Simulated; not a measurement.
# C₇H₁₂O₂: a spread of methods and bases

How do the results and run time of C₇H₁₂O₂ respond when the settings are drawn wide?

Program: an electronic-structure code, Gaussian basis. Level of theory: the settings change from run to run. These are calculated values, not measurements.

## 1. The relaxed structure

The geometry comes from an earlier relaxation with PBE0-D4 in a triple-zeta def2 set; it is a stationary point, not always the lowest conformer.

SMILES `CCC(=O)CC(=O)CC`, 21 atoms, charge 0, spin multiplicity 1.

Atoms are counted from 1 here; the program's logs count them from 0.

Bond lengths: C1–C2 1.513 Å, C1–H10 1.091 Å, C1–H11 1.091 Å, C1–H12 1.091 Å, C2–C3 1.503 Å, C2–H13 1.097 Å, C2–H14 1.098 Å, C3–O4 1.205 Å, C3–C5 1.522 Å, C5–C6 1.522 Å, C5–H15 1.090 Å, C5–H16 1.090 Å, C6–O7 1.205 Å, C6–C8 1.503 Å, C8–C9 1.513 Å, C8–H17 1.098 Å, C8–H18 1.097 Å, C9–H19 1.091 Å and more. Angles: C2–C1–H10 110.9°, C2–C1–H11 111.0°, C2–C1–H12 110.7°, H10–C1–H11 107.3°, H10–C1–H12 108.3°, H11–C1–H12 108.5°, C1–C2–C3 114.0°, C1–C2–H13 112.3°, C1–C2–H14 111.6°, C3–C2–H13 106.9°, C3–C2–H14 106.8°, H13–C2–H14 104.7°, C2–C3–O4 123.5°, C2–C3–C5 115.7°, O4–C3–C5 120.7°, C3–C5–C6 106.9°, C3–C5–H15 111.0°, C3–C5–H16 108.3° and more.

## 2. PBE0-DH/pcseg-2

This run has density fitting with def2-universal-jkfit, a point charge of 1.00 e beside it.

File in.yaml:

```yaml
crystal:
  periodic: [false, false, false]
  atoms:
    - {symbol: C, position_ang: [0.828934, 0.048682, -3.162017]}
    - {symbol: C, position_ang: [0.997982, -0.701012, -1.859200]}
    - {symbol: C, position_ang: [-0.256173, -0.784092, -1.035736]}
    - {symbol: O, position_ang: [-1.326626, -0.377783, -1.412411]}
    - {symbol: C, position_ang: [-0.092902, -1.368292, 0.360465]}
    - {symbol: C, position_ang: [0.181934, -0.202479, 1.300000]}
    - {symbol: O, position_ang: [1.304644, 0.203167, 1.466699]}
    - {symbol: C, position_ang: [-1.027803, 0.421958, 1.936011]}
    - {symbol: C, position_ang: [-0.730585, 1.685165, 2.713115]}
    - {symbol: H, position_ang: [0.522884, 1.080251, -2.980795]}
    - {symbol: H, position_ang: [0.059443, -0.413278, -3.782050]}
    - {symbol: H, position_ang: [1.764628, 0.062007, -3.723415]}
    - {symbol: H, position_ang: [1.770919, -0.256738, -1.219390]}
    - {symbol: H, position_ang: [1.335376, -1.732028, -2.027867]}
    - {symbol: H, position_ang: [0.757163, -2.049368, 0.402207]}
    - {symbol: H, position_ang: [-1.019060, -1.876528, 0.629124]}
    - {symbol: H, position_ang: [-1.482790, -0.346710, 2.574294]}
    - {symbol: H, position_ang: [-1.759680, 0.587213, 1.135260]}
    - {symbol: H, position_ang: [-0.307093, 2.452053, 2.062585]}
    - {symbol: H, position_ang: [-0.004957, 1.495556, 3.505255]}
    - {symbol: H, position_ang: [-1.640839, 2.082956, 3.164866]}
basis:
  gaussian: {orbitals: pcseg-2, fitting: {mean_field: def2-universal-jkfit}, point_charges: [{charge: 1.00, position_ang: [6.342, 0.763, -0.512]}]}
hamiltonian: {xc: {name: PBE0-DH}}
output: {forces: true}
```

The run is started by

```
dft run in.yaml --threads 4 --pin off --events-out ev --progress --plain --max-ram 66560MiB --backend cuda --devices 0, --max-vram 37GiB
```

The log of the run, shortened:

```text
Functional definition: PBE0-DH
  name "PBE0-DH"
  cite "Brémond & Adamo, J. Chem. Phys. 135, 024106 (2011) doi:10.1063/1.3604569"
  cite "Perdew, Burke & Ernzerhof, Phys. Rev. Lett. 77, 3865 (1996) doi:10.1103/PhysRevLett.77.3865"
[...]
895 factors; integrals over basis functions are off by at most 1.0e0 eV
[...]
mean field -11533.45895380 eV, -423.8467988931 hartree, gradient 5.3e-6 eV, S^2 0.000000; 0 other end points of the search recorded, 0 dependent functions left out
9 core orbitals not correlated: weight in the atoms' cores, before any rotation towards them, 1.000 or more for the frozen orbitals, at most 0.000 for the correlated occupied ones
reference -11533.45898767 eV, -423.8468001376 hartree; 26, 26 occupied and 403, 403 virtual orbitals, 895 factors
second order -53.85508824 eV of doubles, -0.00000000 eV of singles
[...]
Total energy: -11540.19087370 eV, -424.0941923861 hartree
Atom 0 at     0.828934     0.048682    -3.162017 Å, force    -0.028563     0.061974    -0.036011 eV/Å
Atom 1 at     0.997982    -0.701012    -1.859200 Å, force     0.150098    -0.092503    -0.074636 eV/Å
Atom 2 at    -0.256173    -0.784092    -1.035736 Å, force    -0.411857     0.124216     0.044215 eV/Å
Atom 3 at    -1.326626    -0.377783    -1.412411 Å, force     0.505258    -0.157526     0.094082 eV/Å
Atom 4 at    -0.092902    -1.368292     0.360465 Å, force     0.013125    -0.010482     0.034288 eV/Å
Atom 5 at     0.181934    -0.202479     1.300000 Å, force    -0.243630    -0.002819     0.005044 eV/Å
Atom 6 at     1.304644     0.203167     1.466699 Å, force     0.100928    -0.024756    -0.075311 eV/Å
Atom 7 at    -1.027803     0.421958     1.936011 Å, force    -0.005991    -0.054127    -0.014933 eV/Å
Atom 8 at    -0.730585     1.685165     2.713115 Å, force     0.033326     0.059309     0.040663 eV/Å
Atom 9 at     0.522884     1.080251    -2.980795 Å, force     0.027902    -0.161973    -0.031375 eV/Å
Atom 10 at     0.059443    -0.413278    -3.782050 Å, force     0.146464     0.080156     0.107932 eV/Å
Atom 11 at     1.764628     0.062007    -3.723415 Å, force    -0.139489    -0.016843     0.037105 eV/Å
Atom 12 at     1.770919    -0.256738    -1.219390 Å, force    -0.157108    -0.027032    -0.047032 eV/Å
Atom 13 at     1.335376    -1.732028    -2.027867 Å, force    -0.096389     0.138973     0.004205 eV/Å
Atom 14 at     0.757163    -2.049368     0.402207 Å, force    -0.137189     0.073306    -0.007727 eV/Å
Atom 15 at    -1.019060    -1.876528     0.629124 Å, force     0.154403     0.077971    -0.039319 eV/Å
Atom 16 at    -1.482790    -0.346710     2.574294 Å, force     0.084125     0.111331    -0.105363 eV/Å
Atom 17 at    -1.759680     0.587213     1.135260 Å, force     0.117541    -0.030750     0.116918 eV/Å
Atom 18 at    -0.307093     2.452053     2.062585 Å, force    -0.085501    -0.103761     0.090382 eV/Å
Atom 19 at    -0.004957     1.495556     3.505255 Å, force    -0.128969     0.021768    -0.105543 eV/Å
Atom 20 at    -1.640839     2.082956     3.164866 Å, force     0.160303    -0.074749    -0.083652 eV/Å
Dipole moment:    -0.287372    -0.339759     0.090761 e Å
```

Wall time 8 s (1 × H100 (card shared with other runs) with 4 threads of AMD EPYC 7R13, shared host); peak host memory 1.6 GiB.

Largest force 0.538 eV/Å, dipole 2.18 D.

## 3. SPW92/6-31++G**

Edit in.yaml of step 2 so:

```diff
@@ -25,4 +25,3 @@
 basis:
-  gaussian: {orbitals: pcseg-2, fitting: {mean_field: def2-universal-jkfit}, point_charges: [{charge: 1.00, position_ang: [6.342, 0.763, -0.512]}]}
-hamiltonian: {xc: {name: PBE0-DH}}
-output: {forces: true}
+  gaussian: {orbitals: "6-31++G**"}
+hamiltonian: {xc: {name: SPW92}}
```

The run is started by

```
dft run in.yaml --threads 4 --pin off --events-out ev --progress --plain --max-ram 66560MiB --backend cpu
```

The log of the run:

```text
Functional definition: SPW92
  name "SPW92"
  cite "Dirac, Proc. Camb. Phil. Soc. 26, 376 (1930) doi:10.1017/S0305004100016108"
  cite "Slater, Phys. Rev. 81, 385 (1951) doi:10.1103/PhysRev.81.385"
  cite "Perdew & Wang, Phys. Rev. B 45, 13244 (1992) doi:10.1103/PhysRevB.45.13244"
  exchange = slater_x
  correlation = pw_c
2402 factors; their error is unknown
mean field evaluation 1: about -11420.7979 eV, gradient 1.1e2 eV
mean field evaluation 2: about -11375.3977 eV, gradient 1.7e2 eV
mean field evaluation 4: about -11449.4842 eV, gradient 2.7e1 eV
mean field evaluation 8: about -11450.8386 eV, gradient 3.1e-1 eV
mean field evaluation 16: about -11450.6945 eV, gradient 1.5e-3 eV
mean field -11450.69453901 eV, -420.8052627492 hartree, gradient 5.0e-5 eV, S^2 0.000000; 0 other end points of the search recorded, 0 dependent functions left out
reference -11450.69464108 eV, -420.8052665000 hartree; 35, 35 occupied and 208, 208 virtual orbitals, 2402 factors
Total energy: -11450.69464108 eV, -420.8052665000 hartree
```

It took 2 s on 4 threads of AMD EPYC 7R13, shared host; peak memory 0.44 GiB.

## 4. B3LYP/def2-SVP

Options: atoms shaken by 0.03 Å, D4 dispersion, high accuracy, the search for lower states set to off.

File in.yaml:

```yaml
crystal:
  periodic: [false, false, false]
  atoms:
    - {symbol: C, position_ang: [0.817463, 0.029399, -3.174416]}
    - {symbol: C, position_ang: [0.996552, -0.691804, -1.905531]}
    - {symbol: C, position_ang: [-0.205499, -0.802121, -1.050520]}
    - {symbol: O, position_ang: [-1.336031, -0.371554, -1.465834]}
    - {symbol: C, position_ang: [-0.082809, -1.336382, 0.385593]}
    - {symbol: C, position_ang: [0.224234, -0.217666, 1.268103]}
    - {symbol: O, position_ang: [1.284066, 0.185405, 1.442154]}
    - {symbol: C, position_ang: [-1.048828, 0.384648, 1.976307]}
    - {symbol: C, position_ang: [-0.691537, 1.635199, 2.710747]}
    - {symbol: H, position_ang: [0.524863, 1.074233, -2.993275]}
    - {symbol: H, position_ang: [0.065451, -0.448465, -3.776198]}
    - {symbol: H, position_ang: [1.760116, 0.034848, -3.734112]}
    - {symbol: H, position_ang: [1.750390, -0.227193, -1.167188]}
    - {symbol: H, position_ang: [1.283775, -1.664920, -2.030211]}
    - {symbol: H, position_ang: [0.776324, -2.055778, 0.416689]}
    - {symbol: H, position_ang: [-1.056061, -1.855996, 0.630490]}
    - {symbol: H, position_ang: [-1.464117, -0.313269, 2.619014]}
    - {symbol: H, position_ang: [-1.834045, 0.647299, 1.127539]}
    - {symbol: H, position_ang: [-0.308584, 2.444717, 2.095609]}
    - {symbol: H, position_ang: [-0.001306, 1.564434, 3.490072]}
    - {symbol: H, position_ang: [-1.669249, 2.080895, 3.183144]}
basis:
  gaussian: {orbitals: def2-SVP}
hamiltonian: {xc: {name: B3LYP}, dispersion: d4}
accuracy: high
scf: {lower_state_search: off}
```

Same command.

The log of the run, shortened:

```text
Functional definition: B3LYP
  name "B3LYP"
  cite "Stephens, Devlin, Chabalowski & Frisch, J. Phys. Chem. 98, 11623 (1994) doi:10.1021/j100096a001"
  cite "Becke, Phys. Rev. A 38, 3098 (1988) doi:10.1103/PhysRevA.38.3098"
  cite "Lee, Yang & Parr, Phys. Rev. B 37, 785 (1988) doi:10.1103/PhysRevB.37.785"
  cite "Vosko, Wilk & Nusair, Can. J. Phys. 58, 1200 (1980) doi:10.1139/p80-159"
[...]
4708 factors; integrals over basis functions are off by at most 5.1e-8 eV
[...]
mean field -11539.53868122 eV, -424.0702247546 hartree, gradient 8.9e-8 eV, S^2 0.000000; 0 other end points of the search recorded, 0 dependent functions left out
reference -11539.53873858 eV, -424.0702268625 hartree; 35, 35 occupied and 151, 151 virtual orbitals, 4708 factors
Total energy: -11540.28814566 eV, -424.0977670648 hartree
Checks for a lower state left out: stability, starts, cluster_reference, orbital_swaps, neighbouring_geometries, increment
```

Wall time 8 s (4 threads of AMD EPYC 7R13, shared host); peak memory 1.1 GiB.

## 5. revPBE/STO-3G

Options: charge +1, multiplicity 2.

File in.yaml:

```yaml
crystal:
  periodic: [false, false, false]
  atoms:
    - {symbol: C, position_ang: [0.828934, 0.048682, -3.162017]}
    - {symbol: C, position_ang: [0.997982, -0.701012, -1.859200]}
    - {symbol: C, position_ang: [-0.256173, -0.784092, -1.035736]}
    - {symbol: O, position_ang: [-1.326626, -0.377783, -1.412411]}
    - {symbol: C, position_ang: [-0.092902, -1.368292, 0.360465]}
    - {symbol: C, position_ang: [0.181934, -0.202479, 1.300000]}
    - {symbol: O, position_ang: [1.304644, 0.203167, 1.466699]}
    - {symbol: C, position_ang: [-1.027803, 0.421958, 1.936011]}
    - {symbol: C, position_ang: [-0.730585, 1.685165, 2.713115]}
    - {symbol: H, position_ang: [0.522884, 1.080251, -2.980795]}
    - {symbol: H, position_ang: [0.059443, -0.413278, -3.782050]}
    - {symbol: H, position_ang: [1.764628, 0.062007, -3.723415]}
    - {symbol: H, position_ang: [1.770919, -0.256738, -1.219390]}
    - {symbol: H, position_ang: [1.335376, -1.732028, -2.027867]}
    - {symbol: H, position_ang: [0.757163, -2.049368, 0.402207]}
    - {symbol: H, position_ang: [-1.019060, -1.876528, 0.629124]}
    - {symbol: H, position_ang: [-1.482790, -0.346710, 2.574294]}
    - {symbol: H, position_ang: [-1.759680, 0.587213, 1.135260]}
    - {symbol: H, position_ang: [-0.307093, 2.452053, 2.062585]}
    - {symbol: H, position_ang: [-0.004957, 1.495556, 3.505255]}
    - {symbol: H, position_ang: [-1.640839, 2.082956, 3.164866]}
basis:
  gaussian: {orbitals: STO-3G}
total_charge: 1
magnetization: {spin_polarized: true, initial_magnetization: 1}
hamiltonian: {xc: {name: revPBE}}
output: {forces: true}
```

Same command.

The log of the run, shortened:

```text
Functional definition: revPBE
  name "revPBE"
  cite "Zhang & Yang, Phys. Rev. Lett. 80, 890 (1998) doi:10.1103/PhysRevLett.80.890"
  cite "Perdew, Burke & Ernzerhof, Phys. Rev. Lett. 77, 3865 (1996) doi:10.1103/PhysRevLett.77.3865"
[...]
819 factors; integrals over basis functions are off by at most 4.0e-5 eV
[...]
mean field -11393.30679115 eV, -418.6963019139 hartree, gradient 1.0e-5 eV, S^2 0.756512; 1 other end points of the search recorded, 0 dependent functions left out
[...]
reference -11393.30683366 eV, -418.6963034762 hartree; 35, 34 occupied and 22, 23 virtual orbitals, 819 factors
Total energy: -11393.30683366 eV, -418.6963034762 hartree
Atom 0 at     0.828934     0.048682    -3.162017 Å, force    -0.313634     0.515529    -0.667634 eV/Å
Atom 1 at     0.997982    -0.701012    -1.859200 Å, force     1.464882    -0.313942    -0.403644 eV/Å
[...]
Atom 11 at     1.764628     0.062007    -3.723415 Å, force     0.619188    -0.059612    -0.269271 eV/Å
Atom 12 at     1.770919    -0.256738    -1.219390 Å, force     0.536911     0.408366     0.440979 eV/Å
Atom 13 at     1.335376    -1.732028    -2.027867 Å, force     0.179687    -0.800042    -0.175015 eV/Å
Atom 14 at     0.757163    -2.049368     0.402207 Å, force     0.650898    -0.780666    -0.169943 eV/Å
Atom 15 at    -1.019060    -1.876528     0.629124 Å, force    -0.733726    -0.515524     0.508429 eV/Å
Atom 16 at    -1.482790    -0.346710     2.574294 Å, force    -0.269945    -0.584976     0.536642 eV/Å
Atom 17 at    -1.759680     0.587213     1.135260 Å, force    -0.496576     0.203093    -0.601268 eV/Å
Atom 18 at    -0.307093     2.452053     2.062585 Å, force     0.183610     0.530831    -0.431383 eV/Å
Atom 19 at    -0.004957     1.495556     3.505255 Å, force     0.385821    -0.159085     0.583625 eV/Å
Atom 20 at    -1.640839     2.082956     3.164866 Å, force    -0.613347     0.154393     0.243321 eV/Å
Dipole moment:    -0.027196    -0.426974     0.111250 e Å
```

Wall time 2.5 s (4 threads of AMD EPYC 7R13, shared host).

Largest force 7.210 eV/Å, ⟨S²⟩ 0.757.

## 6. wB97M-V/def2-mTZVP

Edit in.yaml of step 5 so:

```diff
@@ -25,6 +25,3 @@
 basis:
-  gaussian: {orbitals: STO-3G}
-total_charge: 1
-magnetization: {spin_polarized: true, initial_magnetization: 1}
-hamiltonian: {xc: {name: revPBE}}
-output: {forces: true}
+  gaussian: {orbitals: def2-mTZVP}
+hamiltonian: {xc: {name: wB97M-V}}
```

The command is unchanged.

The log of the run, shortened:

```text
Functional definition: wB97M-V
  name "wB97M-V"
  cite "Mardirossian & Head-Gordon, J. Chem. Phys. 144, 214110 (2016) doi:10.1063/1.4952647"
  cite "Becke, J. Chem. Phys. 107, 8554 (1997) doi:10.1063/1.475007"
  cite "Vydrov & Van Voorhis, J. Chem. Phys. 133, 244103 (2010) doi:10.1063/1.3521275"
  # Of w^i u^j: cxij and so on, Table III.
[...]
  gx(w, u) = 1 - cx + cx01*u + cx10*w
  gss(w, u) = css00 + css04*u^4 + css10*w + css20*w^2 + css43*w^4*u^3
  gos(w, u) = cos00 + cos10*w + (cos20 + cos21*u)*w^2 + (cos60 + cos61*u)*w^6
[...]
      + integral(e_c_pw_mod_opposite_spin*gos(b97_w_opposite, b97_u_opposite)) + vv10(b, c)
2120 factors; their error is unknown
592 factors; integrals over basis functions are off by at most 1.1e-5 eV
[...]
mean field -11547.82544226 eV, -424.3747576059 hartree, gradient 2.2e-5 eV, S^2 0.000000; 0 other end points of the search recorded, 0 dependent functions left out
reference -11547.82550558 eV, -424.3747599328 hartree; 35, 35 occupied and 182, 182 virtual orbitals, 2120 factors
Total energy: -11547.82550558 eV, -424.3747599328 hartree
```

It took 11 s on 4 threads of AMD EPYC 7R13, shared host; peak memory 0.85 GiB.

## 7. r2SCANh/def2-TZVPP

This run has a point charge of 0.50 e beside it, D3(BJ) with three-body dispersion, the search for lower states set to full.

Edit in.yaml of step 6 so:

```diff
@@ -25,3 +25,5 @@
 basis:
-  gaussian: {orbitals: def2-mTZVP}
-hamiltonian: {xc: {name: wB97M-V}}
+  gaussian: {orbitals: def2-TZVPP, point_charges: [{charge: 0.50, position_ang: [6.062, 0.522, 0.925]}]}
+hamiltonian: {xc: {name: r2SCANh}, dispersion: d3bjatm}
+scf: {lower_state_search: full}
+output: {forces: true}
```

The run is started by

```
dft run in.yaml --threads 4 --pin off --events-out ev --progress --plain --max-ram 66560MiB --backend cuda --devices 0, --max-vram 37GiB
```

The log of the run, shortened:

```text
Functional definition: r2SCANh
  name "r2SCANh"
  cite "Bursch, Neugebauer, Ehlert & Grimme, J. Chem. Phys. 156, 134105 (2022) doi:10.1063/5.0086040"
  cite "Furness, Kaplan, Ning, Perdew & Sun, J. Phys. Chem. Lett. 11, 8208 (2020) doi:10.1021/acs.jpclett.0c02405"
  cite "Furness, Kaplan, Ning, Perdew & Sun, J. Phys. Chem. Lett. 11, 9248 (2020) doi:10.1021/acs.jpclett.0c03077"
  parent r2scan
[...]
2270 factors; their error is unknown
[...]
mean field -11546.67570004 eV, -424.3325053584 hartree, gradient 4.6e-5 eV, S^2 0.000000; 0 other end points of the search recorded, 0 dependent functions left out
[...]
reference -11546.67571435 eV, -424.3325058844 hartree; 35, 35 occupied and 412, 412 virtual orbitals, 2270 factors
Total energy: -11546.82949158 eV, -424.3381570935 hartree
Atom 0 at     0.828934     0.048682    -3.162017 Å, force    -0.014555     0.078312    -0.117026 eV/Å
[...]
Atom 11 at     1.764628     0.062007    -3.723415 Å, force    -0.078687    -0.005296     0.029323 eV/Å
Atom 12 at     1.770919    -0.256738    -1.219390 Å, force    -0.054481    -0.023063    -0.014428 eV/Å
Atom 13 at     1.335376    -1.732028    -2.027867 Å, force    -0.026829     0.056013     0.010670 eV/Å
Atom 14 at     0.757163    -2.049368     0.402207 Å, force    -0.055608     0.044585    -0.009983 eV/Å
Atom 15 at    -1.019060    -1.876528     0.629124 Å, force     0.067489     0.049811    -0.024428 eV/Å
Atom 16 at    -1.482790    -0.346710     2.574294 Å, force     0.022124     0.042479    -0.057436 eV/Å
Atom 17 at    -1.759680     0.587213     1.135260 Å, force     0.037776    -0.031800     0.043705 eV/Å
Atom 18 at    -0.307093     2.452053     2.062585 Å, force    -0.040629    -0.056964     0.041907 eV/Å
Atom 19 at    -0.004957     1.495556     3.505255 Å, force    -0.063319     0.007289    -0.053289 eV/Å
Atom 20 at    -1.640839     2.082956     3.164866 Å, force     0.089409    -0.036666    -0.042186 eV/Å
Dipole moment:    -0.160867    -0.311002     0.052015 e Å
```

Wall time 8.5 s (1 × H100 (card shared with other runs) with 4 threads of AMD EPYC 7R13, shared host); peak host memory 0.99 GiB.

Largest force 0.364 eV/Å, dipole 1.70 D.

## 8. PBE0-DH/6-31G

Edit in.yaml of step 7 so:

```diff
@@ -25,5 +25,4 @@
 basis:
-  gaussian: {orbitals: def2-TZVPP, point_charges: [{charge: 0.50, position_ang: [6.062, 0.522, 0.925]}]}
-hamiltonian: {xc: {name: r2SCANh}, dispersion: d3bjatm}
-scf: {lower_state_search: full}
+  gaussian: {orbitals: 6-31G}
+hamiltonian: {xc: {name: PBE0-DH}}
 output: {forces: true}
```

The run is started by

```
dft run in.yaml --threads 4 --pin off --events-out ev --progress --plain --max-ram 66560MiB --backend cpu
```

The log of the run, shortened:

```text
Functional definition: PBE0-DH
  name "PBE0-DH"
  cite "Brémond & Adamo, J. Chem. Phys. 135, 024106 (2011) doi:10.1063/1.3604569"
  cite "Perdew, Burke & Ernzerhof, Phys. Rev. Lett. 77, 3865 (1996) doi:10.1103/PhysRevLett.77.3865"
[...]
1423 factors; integrals over basis functions are off by at most 1.8e-4 eV
[...]
mean field -11525.27464494 eV, -423.5460310896 hartree, gradient 4.8e-6 eV, S^2 0.000000; 0 other end points of the search recorded, 0 dependent functions left out
9 core orbitals not correlated: weight in the atoms' cores, before any rotation towards them, 1.000 or more for the frozen orbitals, at most 0.000 for the correlated occupied ones
reference -11525.27465871 eV, -423.5460315957 hartree; 26, 26 occupied and 70, 70 virtual orbitals, 1423 factors
second order -30.32090130 eV of doubles, -0.00000000 eV of singles
[...]
Atom 11 at     1.764628     0.062007    -3.723415 Å, force    -0.027173     0.004747     0.006921 eV/Å
Atom 12 at     1.770919    -0.256738    -1.219390 Å, force     0.014451     0.048614    -0.051040 eV/Å
Atom 13 at     1.335376    -1.732028    -2.027867 Å, force     0.013475     0.016932    -0.069317 eV/Å
Atom 14 at     0.757163    -2.049368     0.402207 Å, force    -0.057432    -0.031316    -0.017450 eV/Å
Atom 15 at    -1.019060    -1.876528     0.629124 Å, force     0.053873    -0.026010     0.032744 eV/Å
Atom 16 at    -1.482790    -0.346710     2.574294 Å, force    -0.009016     0.049913     0.052000 eV/Å
Atom 17 at    -1.759680     0.587213     1.135260 Å, force    -0.007192     0.068605     0.020434 eV/Å
Atom 18 at    -0.307093     2.452053     2.062585 Å, force    -0.008776    -0.006097     0.015602 eV/Å
Atom 19 at    -0.004957     1.495556     3.505255 Å, force    -0.011689     0.003781    -0.012491 eV/Å
Atom 20 at    -1.640839     2.082956     3.164866 Å, force     0.027590    -0.002347    -0.007174 eV/Å
Dipole moment:    -0.021424    -0.330185     0.084856 e Å
```

Wall time 6 s (4 threads of AMD EPYC 7R13, shared host); peak memory 0.36 GiB.

Largest force 2.598 eV/Å, dipole 1.64 D.

[end of part 1 of 2]
